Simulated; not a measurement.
# GeHO (quartet): from Hartree-Fock to the top rungs at angle O2–Ge1–H3 = 71.2°, cc-pVDZ, part 2 of 2

Gaussian basis; cc-pVDZ, core rule «outside noble gas», up to 15 orbitals frozen. The steps go on from the part before.

### 12 CASSCF and NEVPT4(SD), 11 electrons in 9 orbitals

in.yaml reads:

```yaml
crystal:
  periodic: [false, false, false]
  atoms:
    - {symbol: Ge, position_ang: [0.000000, -0.159940, 0.296799]}
    - {symbol: O, position_ang: [0.000000, 0.638460, -1.377687]}
    - {symbol: H, position_ang: [0.000000, 1.392042, 0.478894]}
basis:
  gaussian: {orbitals: cc-pVDZ}
magnetization: {spin_polarized: false, initial_magnetization: 3}
correlation: {method: fic_nevpt4_sd, electrons: outside_noble_gas, active_space: {window: {electrons: 11, orbitals: 9}, shells: [{species: Ge, l: s, shell: 4}, {species: Ge, l: p, shell: 4}, {species: H, l: s, shell: 1}, {species: O, l: s, shell: 2}, {species: O, l: p, shell: 2}]}}
```

Launch:

```console
> dft run in.yaml --threads 1 --pin off --events-out ev --progress --plain --max-ram 2393MiB
```

Output (excerpt; [...] marks lines left out):

```text
Functional definition: HF
  name "HF"
  cite "Fock, Z. Phys. 61, 126 (1930) doi:10.1007/BF01340294"
  parent pbe
[...]
875 factors; integrals over basis functions are off by at most 1.5e-7 eV
[...]
mean field -58521.52342174 eV, -2150.6263184358 hartree, gradient 3.1e-6 eV, S^2 3.750000; 12 other end points of the search recorded, 0 dependent functions left out
reference -58521.52342174 eV, -2150.6263184358 hartree; 22, 19 occupied and 24, 27 virtual orbitals, 875 factors
state -58523.00560379 eV, -2150.6807876212 hartree
state -58523.00560379 eV, -2150.6807876212 hartree; corrected -58528.18297782 eV, -2150.8710526077 hartree
Total energy: -58528.18297782 eV, -2150.8710526077 hartree
Checks for a lower state left out: starts, orbital_swaps
```

It took 7.5 s on 1 thread of Arm Neoverse V1, shared host; peak memory 0.34 GiB.

From the report: 2,324 determinants; active occupations 2.00, 1.99, 1.97, 1.95, 1.01, 1.01, 1.00, 0.04, 0.03.

### 13 CASSCF and NEVPT2, 11 electrons in 9 orbitals

in.yaml reads:

```yaml
crystal:
  periodic: [false, false, false]
  atoms:
    - {symbol: Ge, position_ang: [0.000000, -0.159940, 0.296799]}
    - {symbol: O, position_ang: [0.000000, 0.638460, -1.377687]}
    - {symbol: H, position_ang: [0.000000, 1.392042, 0.478894]}
basis:
  gaussian: {orbitals: cc-pVDZ}
magnetization: {spin_polarized: false, initial_magnetization: 3}
correlation: {method: sc_nevpt2, electrons: outside_noble_gas, active_space: {window: {electrons: 11, orbitals: 9}, shells: [{species: Ge, l: s, shell: 4}, {species: Ge, l: p, shell: 4}, {species: H, l: s, shell: 1}, {species: O, l: s, shell: 2}, {species: O, l: p, shell: 2}]}}
```

Same command.

Output (excerpt; [...] marks lines left out):

```text
Functional definition: HF
  name "HF"
  cite "Fock, Z. Phys. 61, 126 (1930) doi:10.1007/BF01340294"
  parent pbe
[...]
875 factors; integrals over basis functions are off by at most 1.5e-7 eV
[...]
mean field -58521.52342174 eV, -2150.6263184358 hartree, gradient 3.1e-6 eV, S^2 3.750000; 12 other end points of the search recorded, 0 dependent functions left out
reference -58521.52342174 eV, -2150.6263184358 hartree; 22, 19 occupied and 24, 27 virtual orbitals, 875 factors
state -58523.00560379 eV, -2150.6807876212 hartree
state -58523.00560379 eV, -2150.6807876212 hartree; corrected -58527.32471935 eV, -2150.8395121907 hartree
Total energy: -58527.32471935 eV, -2150.8395121907 hartree
Checks for a lower state left out: starts, orbital_swaps
```

Wall time 6.5 s (1 thread of Arm Neoverse V1, shared host).

From the report: 2,324 determinants; active occupations 2.00, 1.99, 1.97, 1.95, 1.01, 1.01, 1.00, 0.04, 0.03.

### 14 Natural occupations

Natural occupations of the CASSCF valence state about the gap (report; correlated orbitals 3 to 9): 1.969, 1.947, 1.010, 1.009, 1.005, 0.042, 0.029. The count of effectively unpaired electrons, Σ n²(2 − n)², is 3.02; a single determinant of this spin has 3.

### 15 The ladder

The yardstick is UCCSDT(Q), where the cluster series has nearly closed. Rows without a time come out of other runs: HF, MP2 and CCSD of CCSD(T), CCSDT of CCSDT(Q), CASSCF and MRCISD of the multireference runs.

```
            method  energy from the lowest RHF (kJ/mol)  from UCCSDT(Q) (kJ/mol)   time
               RHF                                  0.0                   +656.3       
               UHF                                -20.8                   +635.5       
              RMP2                               -558.4                    +97.9       
              UMP2                               -560.4                    +95.9       
             RCCSD                               -631.4                    +24.9       
             UCCSD                               -633.3                    +23.0       
          RCCSD(T)                               -649.4                     +6.9   17 s
          UCCSD(T)                               -650.6                     +5.7   14 s
           BCCD(T)                               -649.5                     +6.8   15 s
            RCCSDT                               -653.2                     +3.1       
            UCCSDT                               -654.3                     +2.0       
         RCCSDT(Q)                               -654.8                     +1.5   36 s
         UCCSDT(Q)                               -656.3                        0   35 s
       CASSCF pair                                -65.0                   +591.3       
       NEVPT2 pair                               -562.2                    +94.1  5.5 s
       MRCISD pair                               -598.4                    +57.9       
     MRCISD+Q pair                               -643.6                    +12.7    6 s
    CASSCF valence                               -143.0                   +513.3       
    NEVPT2 valence                               -559.8                    +96.5  6.5 s
NEVPT4(SD) valence                               -642.6                    +13.7  7.5 s
    MRCISD valence                               -618.9                    +37.4       
  MRCISD+Q valence                               -648.8                     +7.5    8 s
```

Among the levels timed on like hardware and quicker than the yardstick, those that no quicker one beats, quickest first: NEVPT2 pair (5.5 s, +94.1 kJ/mol); MRCISD+Q pair (6 s, +12.7 kJ/mol); MRCISD+Q valence (8 s, +7.5 kJ/mol); UCCSD(T) (14 s, +5.7 kJ/mol).

Not comparable, so not listed: CISD (they don't share determinant, frozen orbitals or solution with the rows shown, or repeat one).

### 16 Results

What follows sums up all 2 parts.

| quantity | value |
| --- | --- |
| UCCSDT(Q) below the RHF energy | -6.8020 eV |
| RMP2 from UCCSDT(Q) | +97.9 kJ/mol |
| UMP2 from UCCSDT(Q) | +95.9 kJ/mol |
| RCCSD from UCCSDT(Q) | +24.9 kJ/mol |
| RCCSD(T) from UCCSDT(Q) | +6.9 kJ/mol |
| UCCSD(T) from UCCSDT(Q) | +5.7 kJ/mol |
| RCCSDT(Q) from UCCSDT(Q) | +1.5 kJ/mol |
| NEVPT2 pair from UCCSDT(Q) | +94.1 kJ/mol |
| MRCISD+Q pair from UCCSDT(Q) | +12.7 kJ/mol |
| NEVPT2 valence from UCCSDT(Q) | +96.5 kJ/mol |
| levels within 1 kcal/mol (43 meV) | RCCSDT, UCCSDT, RCCSDT(Q) |
| T1 diagnostic | 0.051 |
| effectively unpaired electrons | 3.02 |

RCCSD(T) lands +6.9 kJ/mol from the yardstick (1.1 % of the correlation energy). The occupations are near whole numbers, but T1 = 0.051 shows that the orbitals relax strongly. Of the multireference levels listed MRCISD+Q valence comes nearest in total energy (+7.5 kJ/mol), which doesn't show that its space is the better one. These misses are within one basis, not against nature; the frozen cores of restricted and unrestricted runs differ, which can shift their rows.

For cost: UCCSD(T) gets within 5.7 kJ/mol in 14 s, where UCCSDT(Q) took 35 s; the quickest level in the cost chart, NEVPT2 pair, takes 5.5 s and misses by 94.1 kJ/mol.
